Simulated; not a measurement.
# LaTa3O: a trial structure relaxed, part 2 of 3

Where does this trial cell of LaTa3O go when cell and atoms are let free?

DFT PBE, scalar-relativistic, plane waves, PAW. The steps go on from the part before.

## (4) A loose first relaxation

Input file input.yaml:

```yaml
crystal:
  lattice:
    - [4.27385145, 0.0, 0.0]
    - [0.0, 4.27385145, 0.0]
    - [0.0, 0.0, 4.27468186]
  atoms:
    - { symbol: La, position: [0.5, 0.5, 0.99642497] }
    - { symbol: Ta, position: [0.0, 0.5, 0.49889013] }
    - { symbol: Ta, position: [0.5, 0.0, 0.49889013] }
    - { symbol: Ta, position: [0.0, 0.0, 0.9979412] }
    - { symbol: O, position: [0.0, 0.0, 0.49787533] }
basis:
  ecutwfc: 420
kpoints:
  mp_grid: { grid: [4, 4, 4] }
hamiltonian:
  xc: pbe
scf:
  occupations: { method: gaussian, width: 0.1 }
  lower_state_search: "off"
output:
  forces: true
  stress: true
  eigenvalues: true
relax:
  adjacent_minimum: "off"
  f_tol: 0.04
  max_steps: 70
  cell: { stress_tol: 0.4 }
```

Launch:

```console
$ dft run input.yaml --threads 1 --pin off --max-ram 2560MiB --backend cpu --events-out ev --progress --plain --runs-dir out
```

The program printed:

```text
Warning: RAYON_NUM_THREADS=1 ignored (pool sized by the plan → 1); use --threads N
Engine: dft, aarch64-unknown-linux-gnu
Pseudopotentials: kind: paw
Pseudopotential: La, paw, valence charge 11, recommended cutoff 420 eV (normal), La.paw
Pseudopotential: Ta, paw, valence charge 13, recommended cutoff 420 eV (normal), Ta.paw
Pseudopotential: O, paw, valence charge 6, recommended cutoff 420 eV (normal), O.paw
Functional definition: PBE
  parameter kappa = 0.804
  parameter beta = 0.06672455060314922
  exchange = pbe_x(kappa = kappa, mu = beta*pi^2/3)
  correlation = pbe_c(beta = beta)
Crystal: 5 atoms, lattice volume = 78.081 Å³
Basis set: ecut = 420 eV, 1551 PW (Γ), exchange–correlation on 60×60×60 points (8 copies of the dense FFT grid, shifted against one another)
Bands: 34, of which v1, the nominal top of the filled ones, is band 28 counted from 1 (27 counted from 0)
Symmetry: 8 space group operations
Space group: P4mm (ITA 99), of the structure as read, at distance tolerance 4.3e-5 Å
k-points: 18 of 64 (time reversal used)
Non-local potential: La, projectors of the file, l = 0: 3, l = 1: 2, l = 2: 2, l = 3: 3
Non-local potential: Ta, projectors of the file, l = 0: 3, l = 1: 2, l = 2: 2, l = 3: 1
Non-local potential: O, projectors of the file, l = 0: 2, l = 1: 2, l = 2: 1
PAW form: soft (Blöchl's): semilocal exchange-correlation on the pseudo side does not see the compensation charge
PAW one-centre angular grid: La, 590 points (default); XC on 64 Gauss nodes
PAW one-centre angular grid: Ta, 590 points (default); XC on 64 Gauss nodes
PAW one-centre angular grid: O, 110 points (default); XC on 64 Gauss nodes
Initial density: superposition of atomic densities (neutral atoms: chi_scale 0, normalization atom), corrected by the library's trained network
Initial wavefunctions: pseudopotential atomic-orbital guess
Functional: x = pbe(κ = 0.804, μ = 0.2195149727645171), c = pbe(β = 0.06672455060314922)
SCF iter   1: F=—  HF=-36611.697527 eV  |F-HF|=—  |Δ(HF+E_count)|=         —  Δρ=1.29e-2  dr2=1.53e-1  ethr=1.77e-3  ⟨swp⟩=5.4  Hψ=2540  notcnv=0
preconditioner: auto → Kerker (q_TF=auto, 2.581 Å⁻¹)  [metal: Δε(μ)=0.107 eV  Ē_g=8.755 eV  σ=0.100 eV  W_gap=0.44  n_scr=26 (ndim 8)  ℏωp=23.0 eV  f_vac=0.000  D(μ)=5.86/eV (n_scr^D=80)]
SCF iter   2: F=—  HF=-36611.671792 eV  |F-HF|=—  |Δ(HF+E_count)|=   2.57e-2  Δρ=5.67e-3  dr2=3.21e-2  ethr=2.72e-4  ⟨swp⟩=2.4  Hψ=1061  notcnv=0  defer=11
SCF iter   3: F=—  HF=-36611.664708 eV  |F-HF|=—  |Δ(HF+E_count)|=   7.08e-3  Δρ=1.90e-3  dr2=3.35e-3  ethr=5.74e-5  ⟨swp⟩=2.1  Hψ=1085  notcnv=0  defer=11
SCF iter   4: F=—  HF=-36611.663752 eV  |F-HF|=—  |Δ(HF+E_count)|=   9.57e-4  Δρ=3.33e-4  dr2=6.89e-5  ethr=5.98e-6  ⟨swp⟩=2.0  Hψ=976  notcnv=0  defer=11
SCF iter   5: F=—  HF=-36611.664065 eV  |F-HF|=—  |Δ(HF+E_count)|=   3.13e-4  Δρ=6.65e-5  dr2=2.02e-6  ethr=1.23e-7  ⟨swp⟩=2.0  Hψ=921  notcnv=0  defer=11
SCF iter   6: F=-36611.664065 eV  HF=-36611.664065 eV  |F-HF|=2.25e-8  |Δ(HF+E_count)|=   3.98e-7  Δρ=1.09e-5  dr2=7.43e-8  ethr=1.79e-10  ⟨swp⟩=9.9  Hψ=3602  notcnv=0
SCF 1 converged in 6 iterations: F = -36611.664065 eV  dr2 = 7.43e-8
relax step   1: F+E_penalty+E_count = -36611.66406502 eV  Δ(F+E_penalty+E_count) = +0.000e0 eV  max|allowed force component| = 1.026e-1 eV/Å  Δτ_max = 0.0000 Å  P = +27.094 GPa  Ω = 78.081 Å³  (6 SCF iters, dr2 threshold 1.00e-7 eV, accepted)
Crystal: 5 atoms, lattice volume = 90.064 Å³
Basis set: ecut = 420 eV, 1791 PW (Γ), exchange–correlation on 60×60×60 points (8 copies of the dense FFT grid, shifted against one another)
Initial density: handed on by an earlier stage of this run
Initial wavefunctions: those handed on with the density
iter 1 solved again at ethr=6.47e-4 eV; its pass at ethr=3.10e-3 eV (dr2=3.62e-1 eV) is discarded
SCF iter   1: F=—  HF=-36612.664446 eV  |F-HF|=—  |Δ(HF+E_count)|=         —  Δρ=1.18e-2  dr2=3.63e-1  ethr=6.47e-4  ⟨swp⟩=1.6  Hψ=4083  notcnv=0
preconditioner: auto → Kerker (q_TF=auto, 2.521 Å⁻¹)  [metal: Δε(μ)=0.045 eV  Ē_g=7.238 eV  σ=0.100 eV  W_gap=0.25  n_scr=26 (ndim 8)  ℏωp=20.7 eV  f_vac=0.000  D(μ)=6.98/eV (n_scr^D=80)]
SCF iter   2: F=—  HF=-36612.610476 eV  |F-HF|=—  |Δ(HF+E_count)|=   5.40e-2  Δρ=7.29e-3  dr2=1.39e-1  ethr=6.47e-4  ⟨swp⟩=2.2  Hψ=705  notcnv=0
SCF iter   3: F=—  HF=-36612.571807 eV  |F-HF|=—  |Δ(HF+E_count)|=   3.87e-2  Δρ=2.10e-3  dr2=9.07e-3  ethr=2.48e-4  ⟨swp⟩=2.2  Hψ=1024  notcnv=0  defer=5
SCF iter   4: F=—  HF=-36612.569743 eV  |F-HF|=—  |Δ(HF+E_count)|=   2.06e-3  Δρ=7.31e-4  dr2=3.16e-4  ethr=1.62e-5  ⟨swp⟩=2.1  Hψ=981  notcnv=0  defer=5
SCF iter   5: F=—  HF=-36612.570554 eV  |F-HF|=—  |Δ(HF+E_count)|=   8.11e-4  Δρ=1.25e-4  dr2=1.56e-5  ethr=5.64e-7  ⟨swp⟩=2.0  Hψ=1019  notcnv=0  defer=5
SCF iter   6: F=—  HF=-36612.570555 eV  |F-HF|=—  |Δ(HF+E_count)|=   8.95e-7  Δρ=3.92e-5  dr2=1.81e-6  ethr=2.79e-8  ⟨swp⟩=2.0  Hψ=973  notcnv=0  defer=7
SCF iter   7: F=-36612.570555 eV  HF=-36612.570555 eV  |F-HF|=1.23e-8  |Δ(HF+E_count)|=   3.20e-8  Δρ=7.14e-6  dr2=5.47e-8  ethr=8.93e-10  ⟨swp⟩=9.7  Hψ=3492  notcnv=0
SCF 2 converged in 7 iterations: F = -36612.570555 eV  dr2 = 5.47e-8
relax step   2: F+E_penalty+E_count = -36612.57055520 eV  Δ(F+E_penalty+E_count) = -9.065e-1 eV  max|allowed force component| = 2.408e-2 eV/Å  Δτ_max = 0.0088 Å  P = +0.210 GPa  Ω = 90.064 Å³  energy of the carried Pulay correction = -1.402e-2 eV  (7 SCF iters, dr2 threshold 5.00e-7 eV, accepted)
Initial wavefunctions: pseudopotential atomic-orbital guess (no wavefunctions were taken with the density)
iter 1 solved again at ethr=3.87e-7 eV; its pass at ethr=3.10e-3 eV (dr2=2.17e-4 eV) is discarded
SCF iter   1: F=—  HF=-36612.598238 eV  |F-HF|=—  |Δ(HF+E_count)|=         —  Δρ=1.08e-3  dr2=1.54e-4  ethr=3.87e-7  ⟨swp⟩=3.0  Hψ=4483  notcnv=0
preconditioner: auto → Kerker (q_TF=auto, 2.521 Å⁻¹)  [metal: Δε(μ)=0.061 eV  Ē_g=7.193 eV  σ=0.100 eV  W_gap=0.33  n_scr=26 (ndim 8)  ℏωp=20.7 eV  f_vac=0.000  D(μ)=5.03/eV (n_scr^D=56)]
SCF iter   2: F=—  HF=-36612.598683 eV  |F-HF|=—  |Δ(HF+E_count)|=   4.45e-4  Δρ=5.10e-4  dr2=2.61e-5  ethr=2.75e-7  ⟨swp⟩=2.0  Hψ=769  notcnv=0
SCF iter   3: F=—  HF=-36612.599687 eV  |F-HF|=—  |Δ(HF+E_count)|=   1.00e-3  Δρ=1.39e-4  dr2=2.34e-6  ethr=4.66e-8  ⟨swp⟩=2.0  Hψ=1019  notcnv=0
SCF iter   4: F=—  HF=-36612.599702 eV  |F-HF|=—  |Δ(HF+E_count)|=   1.49e-5  Δρ=6.82e-6  dr2=4.13e-8  ethr=4.18e-9  ⟨swp⟩=2.0  Hψ=866  notcnv=0
iter 5 did not close the SCF: its close was put off for the readings that it lacked (scf_convergence_deferred on its scf_iter line)
SCF iter   5: F=-36612.599702 eV  HF=-36612.599702 eV  |F-HF|=1.32e-9  |Δ(HF+E_count)|=   1.69e-8  Δρ=1.63e-6  dr2=2.40e-9  ethr=7.37e-11  ⟨swp⟩=2.0  Hψ=1012  notcnv=0
SCF iter   6: F=-36612.599702 eV  HF=-36612.599702 eV  |F-HF|=6.55e-11  |Δ(HF+E_count)|=  4.44e-10  Δρ=3.36e-7  dr2=1.29e-10  ethr=4.29e-12  ⟨swp⟩=5.3  Hψ=2636  notcnv=0
SCF 3 converged in 6 iterations: F = -36612.599702 eV  dr2 = 1.29e-10
relax step   3: F+E_penalty+E_count = -36612.59970158 eV  Δ(F+E_penalty+E_count) = -2.915e-2 eV  max|allowed force component| = 2.408e-2 eV/Å  Δτ_max = 0.0000 Å  P = +0.647 GPa  Ω = 90.064 Å³  stress off target by 6.53e-1 GPa  SCF on the basis re-selected at this cell (its energy is not comparable with the rows above)  (6 SCF iters)
basis re-selected at this cell: Δ(F+E_penalty+E_count) = -2.915e-2 eV, ΔP = +0.438 GPa vs the last step (what re-selecting the basis moved, of the pressure what is left beyond the Pulay correction that the steps carried, after the strain that the cell walked since its last selection, with what the two solves' SCF thresholds leave and, on support functions, any second-order correction that the steps lacked; it is no measure of the basis error at this ecutwfc). This SCF's stress stands 6.53e-1 GPa from its target on what of the cell is left free (relax.cell.stress_tol is 4.00e-1 GPa) and its largest allowed force component is 2.41e-2 eV/Å (relax.f_tol is 4.00e-2 eV/Å): not within both, so this SCF does not close the relaxation
Crystal: 5 atoms, lattice volume = 90.577 Å³
iter 1 solved again at ethr=1.28e-6 eV; its pass at ethr=3.10e-3 eV (dr2=7.15e-4 eV) is discarded
SCF iter   1: F=—  HF=-36612.599264 eV  |F-HF|=—  |Δ(HF+E_count)|=         —  Δρ=5.56e-4  dr2=7.68e-4  ethr=1.28e-6  ⟨swp⟩=2.2  Hψ=3180  notcnv=0
preconditioner: auto → Kerker (q_TF=auto, 2.518 Å⁻¹)  [metal: Δε(μ)=0.070 eV  Ē_g=7.175 eV  σ=0.100 eV  W_gap=0.38  n_scr=26 (ndim 8)  ℏωp=20.6 eV  f_vac=0.000  D(μ)=4.84/eV (n_scr^D=32)]
SCF iter   2: F=—  HF=-36612.599144 eV  |F-HF|=—  |Δ(HF+E_count)|=   1.21e-4  Δρ=2.94e-4  dr2=2.48e-4  ethr=1.28e-6  ⟨swp⟩=2.0  Hψ=659  notcnv=0
SCF iter   3: F=—  HF=-36612.599935 eV  |F-HF|=—  |Δ(HF+E_count)|=   7.91e-4  Δρ=1.22e-4  dr2=3.43e-5  ethr=4.43e-7  ⟨swp⟩=2.1  Hψ=995  notcnv=0
SCF iter   4: F=—  HF=-36612.599926 eV  |F-HF|=—  |Δ(HF+E_count)|=   8.54e-6  Δρ=3.34e-5  dr2=6.15e-7  ethr=6.13e-8  ⟨swp⟩=2.0  Hψ=933  notcnv=0
iter 5 did not close the SCF: its close was put off for the readings that it lacked (scf_convergence_deferred on its scf_iter line)
SCF iter   5: F=-36612.599926 eV  HF=-36612.599926 eV  |F-HF|=1.28e-8  |Δ(HF+E_count)|=   2.54e-8  Δρ=5.56e-6  dr2=3.08e-8  ethr=1.10e-9  ⟨swp⟩=2.0  Hψ=1006  notcnv=0
SCF iter   6: F=-36612.599926 eV  HF=-36612.599926 eV  |F-HF|=8.15e-10  |Δ(HF+E_count)|=  1.75e-10  Δρ=1.38e-6  dr2=2.45e-9  ethr=5.50e-11  ⟨swp⟩=2.8  Hψ=2271  notcnv=0
SCF 4 converged in 6 iterations: F = -36612.599926 eV  dr2 = 2.45e-9
relax step   4: F+E_penalty+E_count = -36612.59992608 eV  Δ(F+E_penalty+E_count) = -2.245e-4 eV  max|allowed force component| = 1.440e-3 eV/Å  Δτ_max = 0.0020 Å  P = -0.178 GPa  Ω = 90.577 Å³  energy of the carried Pulay correction = -5.595e-4 eV  (6 SCF iters, dr2 threshold 5.00e-7 eV, accepted)
Basis set: ecut = 420 eV, 1791 PW (Γ), exchange–correlation on 64×64×64 points (8 copies of the dense FFT grid, shifted against one another)
iter 1 solved again at ethr=1.39e-7 eV; its pass at ethr=3.10e-3 eV (dr2=7.79e-5 eV) is discarded
SCF iter   1: F=—  HF=-36612.601173 eV  |F-HF|=—  |Δ(HF+E_count)|=         —  Δρ=1.27e-4  dr2=6.85e-7  ethr=1.39e-7  ⟨swp⟩=3.6  Hψ=4544  notcnv=0
preconditioner: auto → Kerker (q_TF=auto, 2.518 Å⁻¹)  [metal: Δε(μ)=0.070 eV  Ē_g=7.173 eV  σ=0.100 eV  W_gap=0.38  n_scr=26 (ndim 8)  ℏωp=20.6 eV  f_vac=0.000  D(μ)=4.81/eV (n_scr^D=32)]
SCF iter   2: F=—  HF=-36612.600699 eV  |F-HF|=—  |Δ(HF+E_count)|=   4.75e-4  Δρ=6.31e-5  dr2=1.60e-7  ethr=1.22e-9  ⟨swp⟩=2.8  Hψ=1347  notcnv=0
SCF iter   3: F=—  HF=-36612.600706 eV  |F-HF|=—  |Δ(HF+E_count)|=   7.35e-6  Δρ=2.77e-5  dr2=2.91e-8  ethr=2.86e-10  ⟨swp⟩=2.0  Hψ=665  notcnv=0
iter 4 did not close the SCF: its close was put off for the readings that it lacked (scf_convergence_deferred on its scf_iter line)
SCF iter   4: F=-36612.600708 eV  HF=-36612.600708 eV  |F-HF|=3.49e-10  |Δ(HF+E_count)|=   1.73e-6  Δρ=6.73e-7  dr2=1.28e-10  ethr=5.20e-11  ⟨swp⟩=2.0  Hψ=784  notcnv=0
iter 5 did not close the SCF: its close was put off for the readings that it lacked (scf_convergence_deferred on its scf_iter line)
SCF iter   5: F=-36612.600708 eV  HF=-36612.600708 eV  |F-HF|=1.46e-11  |Δ(HF+E_count)|=  3.86e-10  Δρ=8.80e-8  dr2=9.66e-12  ethr=1.00e-12  ⟨swp⟩=2.0  Hψ=988  notcnv=0
SCF iter   6: F=-36612.600708 eV  HF=-36612.600708 eV  |F-HF|=7.28e-12  |Δ(HF+E_count)|=  7.28e-12  Δρ=2.47e-8  dr2=3.90e-13  ethr=1.00e-12  ⟨swp⟩=4.3  Hψ=2010  notcnv=0
SCF 5 converged in 6 iterations: F = -36612.600708 eV  dr2 = 3.90e-13
relax step   5: F+E_penalty+E_count = -36612.60070770 eV  Δ(F+E_penalty+E_count) = -7.816e-4 eV  max|allowed force component| = 1.435e-3 eV/Å  Δτ_max = 0.0000 Å  P = -0.175 GPa  Ω = 90.577 Å³  stress off target by 1.85e-1 GPa  SCF on the basis re-selected at this cell (its energy is not comparable with the rows above)  (6 SCF iters)
basis re-selected at this cell: Δ(F+E_penalty+E_count) = -7.816e-4 eV, ΔP = +0.003 GPa vs the last step (what re-selecting the basis moved, of the pressure what is left beyond the Pulay correction that the steps carried, after the strain that the cell walked since its last selection, with what the two solves' SCF thresholds leave and, on support functions, any second-order correction that the steps lacked; it is no measure of the basis error at this ecutwfc). The dense FFT grid was sized anew with the basis: this SCF ran on 32×32×32 points, the steps before it on 30×30×30, so part of this shift can come from that change (see relax.cell in the input reference). This SCF's stress stands 1.85e-1 GPa from its target on what of the cell is left free (relax.cell.stress_tol is 4.00e-1 GPa) and its largest allowed force component is 1.44e-3 eV/Å (relax.f_tol is 4.00e-2 eV/Å): within both
SCF converged after 6 iterations
Free energy (F): -36612.600708 eV
Harris-Foulkes:  -36612.600708 eV  (|F-HF|=7.28e-12)
Internal energy: -36612.576671 eV  (E = F + TS)
E sigma→0 (E₀):  -36612.588690 eV
Entropy (-TS):   -0.024036 eV (-4.807 meV/atom)
Fermi energy:    17.001820 eV
--- Per-component energies (eV) ---
  E_band       = -357.214178
  E_kinetic    = 1467.760062
  E_local      = -2529.133040  (includes V_loc(G=0)·N_el)
  E_nonlocal   = 187.001027
  E_hartree    = 903.331774
  E_xc         = -868.432356
  E_vxc        = -854.079186  (∫ρ·V_xc dr)
  E_paw        = -30762.844953  (= ΣΔE_a)
  E_vpaw       = -435.429336  (= ΣTr[D̂ρ^β])
  E_aug_tail   = 0.002739  (compensation charges beyond the density's cutoff)
  E_ewald      = -5010.261925
  E_smearing   = -0.024036  (= −TS)
  E_closure    = 0.000000  (closes the sum)
  Σ components = -36612.600708   (vs F -36612.600708, Δ=0.00e0)
--- Forces (eV/Å), atoms counted from 1 ---
  atom   1  La    -0.00000000     0.00000000    -0.00042812
  atom   2  Ta     0.00000000    -0.00000000     0.00019192
  atom   3  Ta     0.00000000    -0.00000000     0.00019192
  atom   4  Ta    -0.00000000     0.00000000    -0.00139163
  atom   5  O      0.00000000    -0.00000000     0.00143525
  max |Σ_I F_I| component: 6.65e-7 eV/Å
--- Stress (GPa, compression-positive) ---
       -0.169998      -0.000000       0.000000
       -0.000000      -0.169998      -0.000000
        0.000000      -0.000000      -0.184684
  P = ⅓ Tr σ = -0.1749 GPa (-1.749 kbar)
--- Band table (eV; the first three rows and the last of 18) ---
  k-point 0: bands = ["-51.3043", "-51.2645", "-51.2642", "-18.0975", "-18.0974", "-18.0974", "-17.6646", "-17.6646", "-17.6645", "-17.6256", "-17.6256", "-17.6256", "-14.2694", "-4.8811", "1.7954", "1.7955", "1.7955", "10.4062", "10.4066", "10.4066", "11.4421", "13.0248", "13.0249", "13.7340", "13.7340", "13.7343", "17.2044", "17.2059", "17.2059", "19.0074", "19.1165", "19.1183", "20.1262", "20.1266"]
  k-point 1: bands = ["-51.2991", "-51.2695", "-51.2642", "-18.0746", "-18.0746", "-18.0713", "-17.6871", "-17.6772", "-17.6772", "-17.6674", "-17.6363", "-17.6363", "-14.2436", "-4.7046", "1.6029", "1.7642", "1.7642", "9.3714", "10.2219", "10.2219", "12.3596", "13.6191", "13.6246", "14.0348", "14.5317", "14.5317", "16.5220", "17.6185", "17.6185", "18.0637", "18.8187", "18.9805", "18.9805", "19.1298"]
  k-point 2: bands = ["-51.2908", "-51.2778", "-51.2642", "-18.0488", "-18.0488", "-18.0330", "-17.7601", "-17.6988", "-17.6988", "-17.6704", "-17.6413", "-17.6413", "-14.2179", "-4.5198", "1.4231", "1.7333", "1.7333", "8.5703", "10.0701", "10.0701", "13.5935", "14.2389", "14.5579", "14.5769", "15.6844", "15.9777", "15.9777", "16.6087", "17.1024", "17.1024", "17.4773", "18.3119", "18.3119", "19.2727"]
  k-point 17: bands = ["-51.2777", "-51.2774", "-51.2774", "-18.4639", "-17.8673", "-17.8673", "-17.8671", "-17.8012", "-17.8009", "-17.5369", "-17.5369", "-17.5365", "-14.2434", "-3.8156", "1.6586", "1.6586", "1.6587", "8.0336", "8.0336", "8.0341", "14.0168", "14.0168", "14.0177", "14.6805", "16.6089", "16.6089", "16.6100", "17.7436", "17.7458", "18.8698", "18.8705", "18.8705", "19.6375", "20.2314"]
--- Relaxed structure (3 steps of the walk, 3 accepted, 2 SCFs on fresh bases) ---
  F+E_penalty+E_count = -36612.60070770 eV   max|allowed force component| = 1.435e-3 eV/Å   (the final SCF, on the basis selected at the relaxed cell)
  cell:  # Å, volume = 90.5767 Å³
    - [4.4907335661227155, 0.0, 1.54064417950395e-33]
    - [0.0, 4.4907335661227155, 0.0]
    - [1.5409435269071223e-33, 0.0, 4.4914030222597585]
  atoms:
    - { symbol: La, position: [0.5, 0.5, 0.9980160563360879] }
    - { symbol: Ta, position: [4.900612103682542e-35, 0.5, 0.4980184990770234] }
    - { symbol: Ta, position: [0.5, 0.0, 0.4980184990770234] }
    - { symbol: Ta, position: [6.759464970596513e-36, 0.0, 0.9980074086637686] }
    - { symbol: O, position: [-1.8588528669140678e-35, 0.0, 0.497961296846097] }
```

Run time: 31 s. Hardware: 1 thread of Arm Neoverse V2, shared host; peak memory 0.36 GiB.

Step by step:

| step | energy from step 1 (eV/cell) | largest force component (eV/Å) | pressure (GPa) | volume (Å³) |
| --- | --- | --- | --- | --- |
| 1 | 0.0000 | 0.1026 | 27.09 | 78.08 |
| 2 | -0.9065 | 0.0241 | 0.21 | 90.06 |
| 3 | -0.9356 | 0.0241 | 0.65 | 90.06 |
| 4 | -0.9359 | 0.0014 | -0.18 | 90.58 |
| 5 | -0.9366 | 0.0014 | -0.17 | 90.58 |

Step 1 is the start. Steps 3, 5 each repeat the geometry before them on a plane-wave basis chosen anew, so the energy can jump there without any move.

|  | before | after | change |
| --- | --- | --- | --- |
| a (Å) | 4.274 | 4.491 | +5.1 % |
| b (Å) | 4.274 | 4.491 | +5.1 % |
| c (Å) | 4.275 | 4.491 | +5.1 % |
| volume (Å³/atom) | 15.62 | 18.12 | +16.0 % |
| shortest distance (Å) | 2.137 | 2.245 | +5.1 % |
| space group (0.01 Å) | P4mm | Pm-3m | changed |

## (5) Spin check on a coarse mesh

Input file input.yaml:

```yaml
crystal:
  lattice:
    - [4.4909567182, 0.0, 0.0]
    - [0.0, 4.4909567182, 0.0]
    - [0.0, 0.0, 4.4909567182]
  atoms:
    - { symbol: La, position: [0.5, 0.5, 0.5] }
    - { symbol: Ta, position: [0.0, 0.5, 0.0], spin: 1.0 }
    - { symbol: Ta, position: [0.5, 0.0, 0.0], spin: 1.0 }
    - { symbol: Ta, position: [0.0, 0.0, 0.5], spin: 1.0 }
    - { symbol: O, position: [0.0, 0.0, 0.0] }
basis:
  ecutwfc: 420
kpoints:
  mp_grid: { grid: [4, 4, 4] }
hamiltonian:
  xc: pbe
scf:
  occupations: { method: gaussian, width: 0.1 }
  lower_state_search: "off"
output:
  forces: true
  stress: true
  eigenvalues: true
  populations: true
magnetization:
  spin_polarized: true
```

Launch:

```console
$ dft run input.yaml --threads 1 --pin off --max-ram 2560MiB --backend cpu --events-out ev --progress --plain --runs-dir out
```

The program printed (excerpt; [...] marks lines left out):

```text
[...]
SCF converged after 15 iterations
Magnetization: 0.0000 μB (28.0000 up, 28.0000 down)
Absolute magnetization: 0.0000 μB (∫|ρ↑−ρ↓|, with the PAW one-centre terms)
Spin contamination: 0.0000 ħ² per cell (⟨S²⟩ above its minimum at these occupations)
[...]
        0.000000      -0.174945       0.000000
        0.000000       0.000000      -0.174945
  P = ⅓ Tr σ = -0.1749 GPa (-1.749 kbar)
--- Band table (eV; the first three rows and the last of 20) ---
[...]
--- Löwdin populations: 5 sites ---
  site symbol       q [e]    m [muB]
     0     La     11.6752    -0.0000
     1     Ta     12.5234     0.0000
     2     Ta     12.5234     0.0000
     3     Ta     12.5234     0.0000
     4      O      6.5357    -0.0000
  spilling = 0.003911 (of n_electrons = 56.000000)
```

Wall time 9.4 s (1 thread of Arm Neoverse V2, shared host); peak memory 0.39 GiB.

Site by site:

```csv
atom,Löwdin electrons
La1,11.68
Ta2,12.52
Ta3,12.52
Ta4,12.52
O5,6.54
```

The Löwdin counts miss 0.22 of the 56 electrons, which the atomic orbitals do not span, so they are no charges.

The same cell is solved with trial moments on Ta. The largest site moment that stays is 0.00 μB and the cell's total 0.00 μB. The workflow keeps spin only above 0.25 μB on a site, so the next run goes without spin.

(Continued in part 3 of 3.)
